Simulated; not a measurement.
# C5H5F3O2: a spread of methods and bases

How do the results and run time of C5H5F3O2 respond when the settings are drawn wide?

The runs use an electronic-structure code, Gaussian basis; the settings change from run to run.

## (1) The molecule

The geometry comes from an earlier relaxation with PBE0-D4 in a triple-zeta def2 set; it is a stationary point, not always the lowest conformer.

SMILES `CC(=O)CC(=O)C(F)(F)F`, 15 atoms, charge 0, spin multiplicity 1.

Atoms are counted from 1 here; the program's logs count them from 0.

Bond lengths: C1–C2 1.500 Å, C1–H11 1.094 Å, C1–H12 1.088 Å, C1–H13 1.093 Å, C2–O3 1.201 Å, C2–C4 1.528 Å, C4–C5 1.501 Å, C4–H14 1.094 Å, C4–H15 1.094 Å, C5–O6 1.193 Å, C5–C7 1.548 Å, C7–F8 1.336 Å, C7–F9 1.317 Å, C7–F10 1.343 Å. Angles: C2–C1–H11 109.0°, C2–C1–H12 109.9°, C2–C1–H13 111.0°, H11–C1–H12 109.3°, H11–C1–H13 107.1°, H12–C1–H13 110.4°, C1–C2–O3 123.3°, C1–C2–C4 115.5°, O3–C2–C4 121.3°, C2–C4–C5 111.3°, C2–C4–H14 107.8°, C2–C4–H15 109.7°, C5–C4–H14 108.3°, C5–C4–H15 111.5°, H14–C4–H15 108.1°, C4–C5–O6 124.9°, C4–C5–C7 115.3°, O6–C5–C7 119.8° and more.

## (2) wB97M-V/pcseg-2

This run has charge +1, multiplicity 2.

Input file in.yaml:

```yaml
crystal:
  periodic: [false, false, false]
  atoms:
    - {symbol: C, position_ang: [-2.204189, -0.563190, 0.726826]}
    - {symbol: C, position_ang: [-1.159842, 0.234249, 0.003706]}
    - {symbol: O, position_ang: [-1.358560, 0.780570, -1.047086]}
    - {symbol: C, position_ang: [0.197670, 0.323222, 0.700057]}
    - {symbol: C, position_ang: [1.249549, 0.868793, -0.221877]}
    - {symbol: O, position_ang: [1.580848, 2.013224, -0.276895]}
    - {symbol: C, position_ang: [1.951027, -0.179726, -1.119850]}
    - {symbol: F, position_ang: [1.078892, -1.072642, -1.597666]}
    - {symbol: F, position_ang: [2.589483, 0.374945, -2.129220]}
    - {symbol: F, position_ang: [2.838891, -0.850425, -0.367298]}
    - {symbol: H, position_ang: [-1.937138, -1.623504, 0.682048]}
    - {symbol: H, position_ang: [-3.174779, -0.416306, 0.257149]}
    - {symbol: H, position_ang: [-2.246090, -0.287300, 1.783364]}
    - {symbol: H, position_ang: [0.095628, 1.007414, 1.547024]}
    - {symbol: H, position_ang: [0.476908, -0.660022, 1.089018]}
basis:
  gaussian: {orbitals: pcseg-2}
total_charge: 1
magnetization: {spin_polarized: true, initial_magnetization: 1}
hamiltonian: {xc: {name: wB97M-V}}
output: {forces: true}
```

Command:

```sh
> dft run in.yaml --threads 2 --pin off --events-out ev --progress --plain --max-ram 22528MiB --backend cuda --devices 0, --max-vram 18GiB
```

What it wrote (excerpt; [...] marks lines left out):

```text
Functional definition: wB97M-V
  name "wB97M-V"
  cite "Mardirossian & Head-Gordon, J. Chem. Phys. 144, 214110 (2016) doi:10.1063/1.4952647"
  cite "Becke, J. Chem. Phys. 107, 8554 (1997) doi:10.1063/1.475007"
  cite "Vydrov & Van Voorhis, J. Chem. Phys. 133, 244103 (2010) doi:10.1063/1.3521275"
  # Of w^i u^j: cxij and so on, Table III.
[...]
  gx(w, u) = 1 - cx + cx01*u + cx10*w
  gss(w, u) = css00 + css04*u^4 + css10*w + css20*w^2 + css43*w^4*u^3
  gos(w, u) = cos00 + cos10*w + (cos20 + cos21*u)*w^2 + (cos60 + cos61*u)*w^6
[...]
      + integral(e_c_pw_mod_opposite_spin*gos(b97_w_opposite, b97_u_opposite)) + vv10(b, c)
1833 factors; their error is unknown
441 factors; integrals over basis functions are off by at most 5.2e-6 eV
[...]
mean field -17502.56252072 eV, -643.2073089735 hartree, gradient 4.4e-6 eV, S^2 0.757713; 2 other end points of the search recorded, 0 dependent functions left out
[...]
reference -17502.56257191 eV, -643.2073108548 hartree; 39, 38 occupied and 331, 332 virtual orbitals, 1833 factors
Total energy: -17502.56257191 eV, -643.2073108548 hartree
Atom 0 at    -2.204189    -0.563190     0.726826 Å, force    -1.103503    -0.386248     0.132474 eV/Å
Atom 1 at    -1.159842     0.234249     0.003706 Å, force     0.235801     0.154831    -0.196352 eV/Å
Atom 2 at    -1.358560     0.780570    -1.047086 Å, force    -0.038243    -0.297449     0.587625 eV/Å
Atom 3 at     0.197670     0.323222     0.700057 Å, force     0.339702     0.077268     0.492395 eV/Å
Atom 4 at     1.249549     0.868793    -0.221877 Å, force     1.009079     0.723266    -0.962364 eV/Å
Atom 5 at     1.580848     2.013224    -0.276895 Å, force    -0.478825    -0.494203     0.305078 eV/Å
Atom 6 at     1.951027    -0.179726    -1.119850 Å, force     1.157807    -0.366186    -0.341301 eV/Å
Atom 7 at     1.078892    -1.072642    -1.597666 Å, force    -0.514118    -0.003283     0.099725 eV/Å
Atom 8 at     2.589483     0.374945    -2.129220 Å, force    -0.280938     0.107789     0.243375 eV/Å
Atom 9 at     2.838891    -0.850425    -0.367298 Å, force    -0.285820     0.176898     0.081215 eV/Å
Atom 10 at    -1.937138    -1.623504     0.682048 Å, force     0.214451     0.129497    -0.181366 eV/Å
Atom 11 at    -3.174779    -0.416306     0.257149 Å, force     0.097715    -0.005645     0.029969 eV/Å
Atom 12 at    -2.246090    -0.287300     1.783364 Å, force     0.230466     0.192391    -0.177274 eV/Å
Atom 13 at     0.095628     1.007414     1.547024 Å, force    -0.288184     0.019954    -0.028496 eV/Å
Atom 14 at     0.476908    -0.660022     1.089018 Å, force    -0.295392    -0.028880    -0.084701 eV/Å
Dipole moment:    -1.826919    -0.326878     1.188978 e Å
```

It took 12 s on 1 × H100 (card shared with other runs) with 2 threads of AMD EPYC 7R13, shared host; peak host memory 1.3 GiB.

Largest force 1.571 eV/Å, ⟨S²⟩ 0.758.

## (3) CAM-B3LYP/def2-TZVPD

Options: finite nuclei, relativity set to none.

in.yaml: that of step 2 with these lines changed.

```diff
@@ -19,6 +19,4 @@
 basis:
-  gaussian: {orbitals: pcseg-2}
-total_charge: 1
-magnetization: {spin_polarized: true, initial_magnetization: 1}
-hamiltonian: {xc: {name: wB97M-V}}
+  gaussian: {orbitals: def2-TZVPD, nuclear_model: gaussian}
+hamiltonian: {xc: {name: CAM-B3LYP}, pseudopotentials: {relativity: none}}
 output: {forces: true}
```

Same command.

What it wrote (excerpt; [...] marks lines left out):

```text
Functional definition: CAM-B3LYP
  name "CAM-B3LYP"
  cite "Yanai, Tew & Handy, Chem. Phys. Lett. 393, 51 (2004) doi:10.1016/j.cplett.2004.06.011"
  cite "Iikura, Tsuneda, Yanai & Hirao, J. Chem. Phys. 115, 3540 (2001) doi:10.1063/1.1383587"
  cite "Becke, Phys. Rev. A 38, 3098 (1988) doi:10.1103/PhysRevA.38.3098"
  cite "Lee, Yang & Parr, Phys. Rev. B 37, 785 (1988) doi:10.1103/PhysRevB.37.785"
  cite "Vosko, Wilk & Nusair, Can. J. Phys. 58, 1200 (1980) doi:10.1139/p80-159"
[...]
  # Exact exchange under (alpha + beta erf(omega r))/r, Becke's under what is left of 1/r.
[...]
2084 factors; their error is unknown
742 factors; integrals over basis functions are off by at most 3.4e-5 eV
[...]
mean field -17512.55746049 eV, -643.5746162352 hartree, gradient 6.0e-5 eV, S^2 0.000000; 0 other end points of the search recorded, 0 dependent functions left out
[...]
Atom 5 at     1.580848     2.013224    -0.276895 Å, force    -0.027424    -0.169680     0.009523 eV/Å
Atom 6 at     1.951027    -0.179726    -1.119850 Å, force    -0.034072     0.150174     0.062291 eV/Å
Atom 7 at     1.078892    -1.072642    -1.597666 Å, force    -0.055477    -0.067509    -0.030831 eV/Å
Atom 8 at     2.589483     0.374945    -2.129220 Å, force     0.058171     0.024663    -0.085313 eV/Å
Atom 9 at     2.838891    -0.850425    -0.367298 Å, force     0.071855    -0.066050     0.043566 eV/Å
Atom 10 at    -1.937138    -1.623504     0.682048 Å, force    -0.021757     0.060269    -0.001129 eV/Å
Atom 11 at    -3.174779    -0.416306     0.257149 Å, force     0.051364    -0.008245     0.033257 eV/Å
Atom 12 at    -2.246090    -0.287300     1.783364 Å, force    -0.004679    -0.006060    -0.063225 eV/Å
Atom 13 at     0.095628     1.007414     1.547024 Å, force     0.011273    -0.046108    -0.056727 eV/Å
Atom 14 at     0.476908    -0.660022     1.089018 Å, force    -0.011185     0.068243    -0.032131 eV/Å
Dipole moment:    -0.387623    -0.527411     0.790316 e Å
```

Run time: 3.9 s. Hardware: 1 × H100 (card shared with other runs) with 2 threads of AMD EPYC 7R13, shared host; peak host memory 1.1 GiB.

Largest force 0.172 eV/Å, dipole 4.93 D.

## (4) LC-wPBE/STO-3G

Set apart from the defaults: charge +1, multiplicity 2.

in.yaml: that of step 3 with these lines changed.

```diff
@@ -19,4 +19,6 @@
 basis:
-  gaussian: {orbitals: def2-TZVPD, nuclear_model: gaussian}
-hamiltonian: {xc: {name: CAM-B3LYP}, pseudopotentials: {relativity: none}}
+  gaussian: {orbitals: STO-3G}
+total_charge: 1
+magnetization: {spin_polarized: true, initial_magnetization: 1}
+hamiltonian: {xc: {name: LC-wPBE}}
 output: {forces: true}
```

Command:

```sh
> dft run in.yaml --threads 2 --pin off --events-out ev --progress --plain --max-ram 22528MiB --backend cpu
```

What it wrote (excerpt; [...] marks lines left out):

```text
Functional definition: LC-wPBE
  name "LC-wPBE"
  cite "Vydrov & Scuseria, J. Chem. Phys. 125, 234109 (2006) doi:10.1063/1.2409292"
  cite "Heyd & Scuseria, J. Chem. Phys. 120, 7274 (2004) doi:10.1063/1.1668634"
  cite "Ernzerhof & Perdew, J. Chem. Phys. 109, 3313 (1998) doi:10.1063/1.476928"
  cite "Perdew, Burke & Ernzerhof, Phys. Rev. Lett. 77, 3865 (1996) doi:10.1103/PhysRevLett.77.3865"
  parent pbe
[...]
806 factors; integrals over basis functions are off by at most 3.3e-5 eV
310 factors; integrals over basis functions are off by at most 2.6e-6 eV
[...]
mean field -17252.26086199 eV, -634.0088926756 hartree, gradient 4.3e-5 eV, S^2 0.762103; 2 other end points of the search recorded, 0 dependent functions left out
[...]
reference -17252.26086199 eV, -634.0088926758 hartree; 39, 38 occupied and 16, 17 virtual orbitals, 806 factors
[...]
Atom 5 at     1.580848     2.013224    -0.276895 Å, force     1.349110     5.055371    -0.224958 eV/Å
Atom 6 at     1.951027    -0.179726    -1.119850 Å, force     1.136125    -2.449674    -1.009431 eV/Å
Atom 7 at     1.078892    -1.072642    -1.597666 Å, force    -2.708308    -1.579401    -0.753119 eV/Å
Atom 8 at     2.589483     0.374945    -2.129220 Å, force     1.575581     2.318167    -2.751988 eV/Å
Atom 9 at     2.838891    -0.850425    -0.367298 Å, force     1.769203    -0.965009     2.270186 eV/Å
Atom 10 at    -1.937138    -1.623504     0.682048 Å, force     0.028034    -0.252096    -0.088919 eV/Å
Atom 11 at    -3.174779    -0.416306     0.257149 Å, force    -0.307603     0.099697    -0.165265 eV/Å
Atom 12 at    -2.246090    -0.287300     1.783364 Å, force    -0.061473     0.172292     0.192213 eV/Å
Atom 13 at     0.095628     1.007414     1.547024 Å, force    -0.021700     0.262206     0.466758 eV/Å
Atom 14 at     0.476908    -0.660022     1.089018 Å, force     0.165923    -0.362076     0.072413 eV/Å
Dipole moment:    -0.289792    -0.037761     0.665297 e Å
```

It took 5.5 s on 2 threads of AMD EPYC 7R13, shared host; peak memory 0.25 GiB.

Largest force 5.237 eV/Å, ⟨S²⟩ 0.762.

## (5) PBEsol/def2-SVP

Set apart from the defaults: density fitting with cc-pVTZ-jkfit, D3(BJ) dispersion.

in.yaml: that of step 4 with these lines changed.

```diff
@@ -19,6 +19,3 @@
 basis:
-  gaussian: {orbitals: STO-3G}
-total_charge: 1
-magnetization: {spin_polarized: true, initial_magnetization: 1}
-hamiltonian: {xc: {name: LC-wPBE}}
-output: {forces: true}
+  gaussian: {orbitals: def2-SVP, fitting: {mean_field: cc-pVTZ-jkfit}}
+hamiltonian: {xc: {name: PBEsol}, dispersion: d3bj}
```

Launched as before.

What it wrote:

```text
Functional definition: PBEsol
  name "PBEsol"
  cite "Perdew et al., Phys. Rev. Lett. 100, 136406 (2008) doi:10.1103/PhysRevLett.100.136406"
  cite "Perdew, Burke & Ernzerhof, Phys. Rev. Lett. 77, 3865 (1996) doi:10.1103/PhysRevLett.77.3865"
  parent pbesol
  exchange = pbesol_x
  correlation = pbesol_c
940 factors; integrals over basis functions are off by at most 1.3e-1 eV
mean field evaluation 1: about -17408.8662 eV, gradient 7.5e1 eV
mean field evaluation 2: about -17388.1820 eV, gradient 1.3e2 eV
mean field evaluation 4: about -17420.1421 eV, gradient 7.5e0 eV
mean field evaluation 8: about -17420.2560 eV, gradient 1.9e-1 eV
mean field evaluation 16: about -17420.2526 eV, gradient 8.0e-5 eV
mean field -17420.25262338 eV, -640.1824760379 hartree, gradient 8.0e-5 eV, S^2 0.000000; 0 other end points of the search recorded, 0 dependent functions left out
reference -17420.25265292 eV, -640.1824771235 hartree; 39, 39 occupied and 126, 126 virtual orbitals, 940 factors
Total energy: -17420.38774527 eV, -640.1874416757 hartree
```

Wall time 2.2 s (2 threads of AMD EPYC 7R13, shared host); peak memory 0.28 GiB.

[end of part 1 of 2]
